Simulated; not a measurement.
HfZrCN, 4 atoms in the cell. The typed cell holds 4 atoms: a = 5.685 Å, b = 5.685 Å, c = 5.685 Å, α = 33.48°, β = 33.48°, γ = 33.48°. The cell comes from a database or a generator and needn't be the stable form of this composition. The cell isn't the ideal one: atoms moved at random, drawn with an rms of 0.05 Å.

- Program: an electronic-structure code
- Task: single point
- Functional: PBEsol
- Potentials or basis: all-electron LAPW, scalar-relativistic
- Cutoff: 335 eV (chosen from the basis error)
- Basis error allowed: 0.001 eV/atom
- k mesh: 9 × 9 × 9
- Occupations: fermi-dirac, width 0.05 eV
- Spin: no spin polarisation

Potentials or basis: all-electron LAPW, scalar-relativistic.

Launch:

```console
$ dft run input.yaml --threads 2 --pin off --max-ram 8192MiB --backend cpu --events-out ev --progress --plain --runs-dir out
```

Hardware: 2 threads of Intel(R) Xeon(R) Platinum 8375C CPU @ 2.90GHz (Ice Lake) (shared host).

Q: How long does it take, and how much memory?

A: Wall time 4.8 min on 2 threads of Intel(R) Xeon(R) Platinum 8375C CPU @ 2.90GHz (Ice Lake), with other jobs on the host, peak memory 2.3 GiB. Counts: scf iterations 13, plane waves 677, k points 365, bands 51.
